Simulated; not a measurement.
# TiB: fixed spin moment, part 3 of 4

Does TiB want a moment, and how stiff is it? The total moment is held at a row of values. Methods of the runs shown: PAW.

DFT r²SCAN; a database cell (COD).

**8. Total moment held at 0.5 μB, PAW**

The input, input.yaml:

```yaml
crystal:
  lattice:
    - [0.0, 2.101, 2.101]
    - [2.101, 0.0, 2.101]
    - [2.101, 2.101, 0.0]
  atoms:
    - { symbol: Ti, position: [0.25, 0.25, 0.25], spin: 0.5 }
    - { symbol: B, position: [0.0, 0.0, 0.0] }
magnetization:
  spin_polarized: true
  initial_magnetization: 0.5
  spin_locking: { lock_magnetization: hard }
kpoints:
  mp_grid: { grid: [12, 12, 12] }
scf:
  occupations: { method: fermi_dirac, width: 0.05 }
  lower_state_search: "off"
hamiltonian:
  xc: r2scan
  pseudopotentials: { kind: paw }
output:
  forces: true
  stress: true
  eigenvalues: true
```

On the command line:

```bash
dft run input.yaml --threads 1 --pin off --max-ram 3072MiB --backend cpu --events-out ev --progress --plain --runs-dir out
```

Standard output (excerpt; [...] marks lines left out):

```text
Warning: This run holds its total moment fixed (magnetization.spin_locking.lock_magnetization: hard) and mixes its density by anderson or broyden (scf.mixing.algorithm, typed or taken by auto). Slabs with a fixed moment have converged under broyden above another state at the same moment, [...]
Warning: output.stress: scf.convergence.dr2_threshold = 1e-7 eV (the SCF's general default) is looser than the 2e-10 eV advised for a printed stress (1e-10 eV for each atom of the cell: 2). What an SCF threshold leaves in a stress goes as its square root, and in the free energy as the [...]
Pseudopotentials: kind: paw
Pseudopotential: Ti, paw, valence charge 12, recommended cutoff 500 eV (meta_gga)
[...]
Free energy (F): -2656.356125 eV
[...]
E sigma→0 (E₀):  -2656.351963 eV
Entropy (-TS):   -0.008324 eV (-4.162 meV/atom)
Fermi energy:    15.370375 (↑ 15.761722, ↓ 14.979028) eV
[...]
--- Forces (eV/Å), atoms counted from 1 ---
  atom   1  Ti    -0.00000000     0.00000000     0.00000000
  atom   2  B      0.00000000    -0.00000000     0.00000000
[...]
--- Stress (GPa, compression-positive) ---
      122.866905       0.000000      -0.000000
        0.000000     122.866905       0.000000
       -0.000000       0.000000     122.866905
  P = ⅓ Tr σ = 122.8669 GPa (1228.669 kbar)
--- Band table (eV; the first three rows and the last of 144) ---
  k-point 0 ↑: bands = ["-41.9044", "-16.9880", "-16.9880", "-16.9880", "5.5895", "12.9952", "12.9952", "12.9952", "18.8064", "18.8064", "27.9541", "28.5246"]
[...]
```

It took 14 s on 1 thread of Arm Neoverse V1, shared host; peak memory 0.43 GiB.

Read from it: total moment 0.50 μB; site moments Ti1 0.14, B2 0.13 μB; pressure 122.87 GPa; no gap.

**9. Total moment held at 0.75 μB, PAW**

Changes to input.yaml since step 8:

```diff
@@ -6,3 +6,3 @@
   atoms:
-    - { symbol: Ti, position: [0.25, 0.25, 0.25], spin: 0.5 }
+    - { symbol: Ti, position: [0.25, 0.25, 0.25], spin: 0.75 }
     - { symbol: B, position: [0.0, 0.0, 0.0] }
@@ -10,3 +10,3 @@
   spin_polarized: true
-  initial_magnetization: 0.5
+  initial_magnetization: 0.75
   spin_locking: { lock_magnetization: hard }
```

On the command line:

```bash
dft run input.yaml --threads 1 --pin off --max-ram 3072MiB --backend cpu --events-out ev --progress --plain --runs-dir out
```

Standard output (excerpt; [...] marks lines left out):

```text
Warning: This run holds its total moment fixed (magnetization.spin_locking.lock_magnetization: hard) and mixes its density by anderson or broyden (scf.mixing.algorithm, typed or taken by auto). Slabs with a fixed moment have converged under broyden above another state at the same moment, [...]
Warning: output.stress: scf.convergence.dr2_threshold = 1e-7 eV (the SCF's general default) is looser than the 2e-10 eV advised for a printed stress (1e-10 eV for each atom of the cell: 2). What an SCF threshold leaves in a stress goes as its square root, and in the free energy as the [...]
[... 2 set-up lines as earlier in the session ...]
[...]
Free energy (F): -2656.238514 eV
[...]
E sigma→0 (E₀):  -2656.233725 eV
Entropy (-TS):   -0.009578 eV (-4.789 meV/atom)
Fermi energy:    15.454117 (↑ 16.020854, ↓ 14.887380) eV
[...]
--- Forces (eV/Å), atoms counted from 1 ---
  atom   1  Ti    -0.00000000     0.00000000    -0.00000000
  atom   2  B      0.00000000    -0.00000000     0.00000000
[...]
--- Stress (GPa, compression-positive) ---
      124.819471       0.000000      -0.000000
        0.000000     124.819471       0.000000
       -0.000000       0.000000     124.819471
  P = ⅓ Tr σ = 124.8195 GPa (1248.195 kbar)
--- Band table (eV; the first three rows and the last of 144) ---
  k-point 0 ↑: bands = ["-41.9708", "-17.0543", "-17.0543", "-17.0543", "5.4880", "12.8969", "12.8969", "12.8969", "18.7522", "18.7522", "27.7745", "28.4415"]
[...]
```

Wall time 14 s (1 thread of Arm Neoverse V1, shared host); peak memory 0.43 GiB.

Result: total moment 0.75 μB; site moments Ti1 0.22, B2 0.19 μB; pressure 124.82 GPa; no gap.

**10. Total moment held at 1 μB, PAW**

Changes to input.yaml since step 9:

```diff
@@ -6,3 +6,3 @@
   atoms:
-    - { symbol: Ti, position: [0.25, 0.25, 0.25], spin: 0.75 }
+    - { symbol: Ti, position: [0.25, 0.25, 0.25], spin: 1.0 }
     - { symbol: B, position: [0.0, 0.0, 0.0] }
@@ -10,3 +10,3 @@
   spin_polarized: true
-  initial_magnetization: 0.75
+  initial_magnetization: 1.0
   spin_locking: { lock_magnetization: hard }
```

On the command line:

```bash
dft run input.yaml --threads 1 --pin off --max-ram 3072MiB --backend cpu --events-out ev --progress --plain --runs-dir out
```

Standard output:

```text
Warning: This run holds its total moment fixed (magnetization.spin_locking.lock_magnetization: hard) and mixes its density by anderson or broyden (scf.mixing.algorithm, typed or taken by auto). Slabs with a fixed moment have converged under broyden above another state at the same moment, at the default mixing steps and at smaller ones, and under scf.lower_state_search: standard, light or off a state that such a mixer converges on is not tested for a lower one by that SCF's own steps. That does not show the result to be wrong. Run the deck again under scf.mixing.algorithm: msr1 (scf.max_iter of 400 or more; without the keys that msr1 refuses, which its refusal names) and compare the two as scf.mixing.restart in the input reference says. Such a run need not converge: where no other run does, the state stands unchecked
Warning: output.stress: scf.convergence.dr2_threshold = 1e-7 eV (the SCF's general default) is looser than the 2e-10 eV advised for a printed stress (1e-10 eV for each atom of the cell: 2). What an SCF threshold leaves in a stress goes as its square root, and in the free energy as the threshold itself, and one threshold admits the most on a small cell: of the crystals measured, under no hybrid functional and no lock of the moments, on runs that ended without the residual-converged pass, on stresses that held no estimate of that error, the worst erred by over 100 MPa in a component at 1e-7 eV an atom and by under 5 at 1e-10. Set scf.convergence.dr2_threshold to 2e-10 eV or tighter. The threshold is an SCF's pass mark: one that does not reach it within its budget of iterations ends unconverged, or closes short of it on a stop that the run arms, and scf.convergence.dr2_threshold's page says what that costs each kind of run
[... 10 set-up lines as earlier in the session ...]
Crystal: 2 atoms, lattice volume = 18.548 Å³
Basis set: ecut = 500 eV, 459 PW (Γ), exchange–correlation on 96×96×96 points (64 copies of the dense FFT grid, shifted against one another)
Bands: 12, of which v1, the nominal top of the filled ones, is band 8 counted from 1 (7 counted from 0)
[... 2 set-up lines as earlier in the session ...]
Magnetic group: BNS 216.74 (UNI 1576), of the structure as read, at distance tolerance 2.6e-5 Å
k-points: 72 of 1728 (time reversal used)
[... 8 set-up lines as earlier in the session ...]
Starting moments: Σ|m| = 1 μB on 1 of 2 sites
[... 2 set-up lines as earlier in the session ...]
SCF iter   1: F=—  HF=-2656.669819 eV  |F-HF|=—  |Δ(HF+E_count)|=         —  Δρ=1.03e-1 (↑1.03e-1 ↓4.63e-2)  dr2=3.92e0  dr2_τ=1.24e-1  dr2_m=2.87e-1  M=1.000 μB ∫|m|=1.000 μB  β_m=1.20  ethr=3.10e-3  ⟨swp⟩=5.1  Hψ=8668  notcnv=0
preconditioner: auto → none  [metal: Δε(μ)=0.016 eV  Ē_g=9.130 eV  σ=0.050 eV  W_gap=0.08  n_scr=8 (ndim 8)  ℏωp=22.8 eV  f_vac=0.000  D(μ)=0.87/eV (n_scr^D=8)  sad-step TF]
SCF iter   2: F=—  HF=-2656.290723 eV  |F-HF|=—  |Δ(HF+E_count)|=   3.79e-1  Δρ=4.79e-2 (↑4.79e-2 ↓4.29e-2)  dr2=1.70e0  dr2_τ=4.44e-3  dr2_m=2.63e-3  M=1.000 μB ∫|m|=1.002 μB  β_m=1.20  ethr=3.10e-3  ⟨swp⟩=2.6  Hψ=4033  notcnv=0  defer=23  κ⁻¹=1.0e0(r=1)
SCF iter   3: F=—  HF=-2656.003140 eV  |F-HF|=—  |Δ(HF+E_count)|=   2.88e-1  Δρ=1.86e-2 (↑1.24e-2 ↓1.86e-2)  dr2=1.36e-1  dr2_τ=2.63e-3  dr2_m=4.51e-3  M=1.000 μB ∫|m|=1.007 μB  β_m=1.20  ethr=3.10e-3  ⟨swp⟩=2.6  Hψ=3017  notcnv=0  defer=23  κ⁻¹=1.5e-1(r=2)
SCF iter   4: F=—  HF=-2656.044205 eV  |F-HF|=—  |Δ(HF+E_count)|=   4.11e-2  Δρ=8.80e-3 (↑7.27e-3 ↓8.80e-3)  dr2=3.22e-2  dr2_τ=4.42e-4  dr2_m=7.30e-4  M=1.000 μB ∫|m|=1.004 μB  β_m=1.20  ethr=9.08e-4  ⟨swp⟩=2.4  Hψ=3387  notcnv=0  defer=23  κ⁻¹=1.7e-2(r=3)
SCF iter   5: F=—  HF=-2656.063676 eV  |F-HF|=—  |Δ(HF+E_count)|=   1.95e-2  Δρ=2.31e-3 (↑2.29e-3 ↓2.31e-3)  dr2=9.90e-4  dr2_τ=3.10e-5  dr2_m=1.48e-4  M=1.000 μB ∫|m|=1.002 μB  β_m=1.20  ethr=2.14e-4  ⟨swp⟩=3.0  Hψ=3505  notcnv=0  defer=23  κ⁻¹=8.8e-4(r=4)
SCF iter   6: F=—  HF=-2656.065564 eV  |F-HF|=—  |Δ(HF+E_count)|=   1.89e-3  Δρ=1.46e-3 (↑1.42e-3 ↓1.46e-3)  dr2=4.84e-4  dr2_τ=8.30e-6  dr2_m=2.10e-6  M=1.000 μB ∫|m|=1.002 μB  β_m=1.20  ethr=6.60e-6  ⟨swp⟩=2.1  Hψ=2197  notcnv=0  defer=23  κ⁻¹=9.0e-5(r=5)
SCF iter   7: F=—  HF=-2656.066971 eV  |F-HF|=—  |Δ(HF+E_count)|=   1.41e-3  Δρ=2.77e-4 (↑2.77e-4 ↓2.57e-4)  dr2=1.85e-5  dr2_τ=6.12e-7  dr2_m=5.21e-7  M=1.000 μB ∫|m|=1.002 μB  β_m=1.20  ethr=3.23e-6  ⟨swp⟩=2.0  Hψ=3120  notcnv=0  defer=23  κ⁻¹=1.2e-5(r=6)
SCF iter   8: F=—  HF=-2656.067002 eV  |F-HF|=—  |Δ(HF+E_count)|=   3.11e-5  Δρ=6.76e-5 (↑6.76e-5 ↓6.18e-5)  dr2=1.07e-6  dr2_τ=3.62e-8  dr2_m=4.63e-8  M=1.000 μB ∫|m|=1.002 μB  β_m=1.20  ethr=1.24e-7  ⟨swp⟩=2.0  Hψ=2827  notcnv=0  defer=23  κ⁻¹=2.4e-7(r=7)
SCF iter   9: F=—  HF=-2656.067003 eV  |F-HF|=—  |Δ(HF+E_count)|=   1.62e-6  Δρ=3.28e-5 (↑3.18e-5 ↓3.28e-5)  dr2=2.80e-7  dr2_τ=7.49e-9  dr2_m=5.58e-9  M=1.000 μB ∫|m|=1.002 μB  β_m=1.20  ethr=7.14e-9  ⟨swp⟩=2.1  Hψ=2679  notcnv=0  defer=23  κ⁻¹=8.7e-8(r=8)
iter 10 did not close the SCF: its close was put off for a magnetic moment that had not settled (scf_convergence_deferred on its scf_iter line)
SCF iter  10: F=-2656.067005 eV  HF=-2656.067004 eV  |F-HF|=1.42e-7  |Δ(HF+E_count)|=   1.05e-6  Δρ=1.11e-5 (↑1.11e-5 ↓1.03e-5)  dr2=3.18e-8  dr2_τ=7.07e-10  dr2_m=4.00e-9  M=1.000 μB ∫|m|=1.002 μB  β_m=1.20  ethr=6.67e-10  ⟨swp⟩=6.3  Hψ=8059  notcnv=0  κ⁻¹=2.6e-8(r=8)
iter 11 did not close the SCF: its close was put off for a magnetic moment that had not settled (scf_convergence_deferred on its scf_iter line)
SCF iter  11: F=-2656.067005 eV  HF=-2656.067005 eV  |F-HF|=1.57e-8  |Δ(HF+E_count)|=   1.72e-7  Δρ=5.82e-6 (↑5.82e-6 ↓5.79e-6)  dr2=9.27e-9  dr2_τ=2.68e-10  dr2_m=6.41e-10  M=1.000 μB ∫|m|=1.002 μB  β_m=1.20  ethr=2.12e-10  ⟨swp⟩=2.5  Hψ=6225  notcnv=0  κ⁻¹=9.3e-8(r=8)
SCF iter  12: F=-2656.067005 eV  HF=-2656.067005 eV  |F-HF|=2.90e-10  |Δ(HF+E_count)|=   2.47e-8  Δρ=2.75e-6 (↑2.37e-6 ↓2.75e-6)  dr2=1.64e-9  dr2_τ=7.32e-11  dr2_m=5.40e-11  M=1.000 μB ∫|m|=1.002 μB  ethr=6.18e-11  ⟨swp⟩=1.8  Hψ=5642  notcnv=0
SCF 1 converged in 12 iterations: F = -2656.067005 eV  dr2 = 1.64e-9
this state was not tested for a lower state beside it, because the mixer in use, unlike msr1, does not test its closes by its own steps (another_mixer; see scf.mixing.algorithm and scf.lower_state_search)
SCF converged after 12 iterations
Magnetization: 1.0000 μB (8.0000 up, 7.0000 down)
Absolute magnetization: 1.0020 μB (∫|ρ↑−ρ↓|, with the PAW one-centre terms)
Spin contamination: 0.0014 ħ² per cell (⟨S²⟩ above its minimum at these occupations)
Per-site moments (μB) at R_I (Å): [(0.2858765931328794, 0.7505517415073312), (0.24857547045095743, 0.7505517415073312)]
Free energy (F): -2656.067005 eV
Harris-Foulkes:  -2656.067005 eV  (|F-HF|=2.90e-10)
Internal energy: -2656.058441 eV  (E = F + TS)
E sigma→0 (E₀):  -2656.062723 eV
Entropy (-TS):   -0.008564 eV (-4.282 meV/atom)
Fermi energy:    15.657296 (↑ 16.457682, ↓ 14.856910) eV
--- Per-component energies (eV) ---
  E_band       = -100.977857
  E_kinetic    = 344.225382
  E_local      = -797.385393  (includes V_loc(G=0)·N_el)
  E_nonlocal   = 26.209417
  E_hartree    = 343.502434
  E_xc         = -129.825083
  E_vxc        = -182.642266  (∫ρ·V_xc dr)
  E_paw        = -1141.639269  (= ΣΔE_a)
  E_vpaw       = -190.186334  (= ΣTr[D̂ρ^β])
  E_aug_tail   = 0.000098  (compensation charges beyond the density's cutoff)
  E_vtau       = 11.796170  (kinetic-family band-sum trace: ∫τ·v_τ [+ j·A + Jᵃ·Aᵃ] dr)
  E_ewald      = -1300.874128
  E_core_change = -0.271899  (= ΣΔE_core)
  E_smearing   = -0.008564  (= −TS)
  E_closure    = -0.000000  (closes the sum)
  Σ components = -2656.067005   (vs F -2656.067005, Δ=0.00e0)
--- Forces (eV/Å), atoms counted from 1 ---
  atom   1  Ti    -0.00000000     0.00000000     0.00000000
  atom   2  B      0.00000000    -0.00000000    -0.00000000
  max |Σ_I F_I| component: 3.70e-16 eV/Å
--- Stress (GPa, compression-positive) ---
      127.603598       0.000000      -0.000000
        0.000000     127.603598       0.000000
       -0.000000       0.000000     127.603598
  P = ⅓ Tr σ = 127.6036 GPa (1276.036 kbar)
--- Band table (eV; the first three rows and the last of 144) ---
  k-point 0 ↑: bands = ["-42.0384", "-17.1219", "-17.1219", "-17.1219", "5.3939", "12.7983", "12.7983", "12.7983", "18.6936", "18.6936", "27.6356", "28.3559"]
  k-point 1 ↑: bands = ["-42.0300", "-17.1812", "-17.1306", "-17.1306", "5.5965", "12.7103", "12.8904", "12.8904", "18.6065", "18.6065", "27.6553", "28.2081"]
  k-point 2 ↑: bands = ["-42.0069", "-17.3405", "-17.1538", "-17.1538", "6.1686", "12.4936", "13.1257", "13.1257", "18.4503", "18.4503", "26.6201", "28.3535"]
  k-point 71 ↓: bands = ["-41.3640", "-17.1744", "-17.1095", "-16.9395", "11.1452", "11.9882", "15.6003", "15.9294", "18.0810", "19.6236", "21.9450", "23.3952"]
```

Run time: 13 s. Hardware: 1 thread of Arm Neoverse V1, shared host; peak memory 0.43 GiB.

Read from it: total moment 1.00 μB; site moments Ti1 0.29, B2 0.25 μB; pressure 127.60 GPa; no gap.

(Part 3 of 4 ends here.)
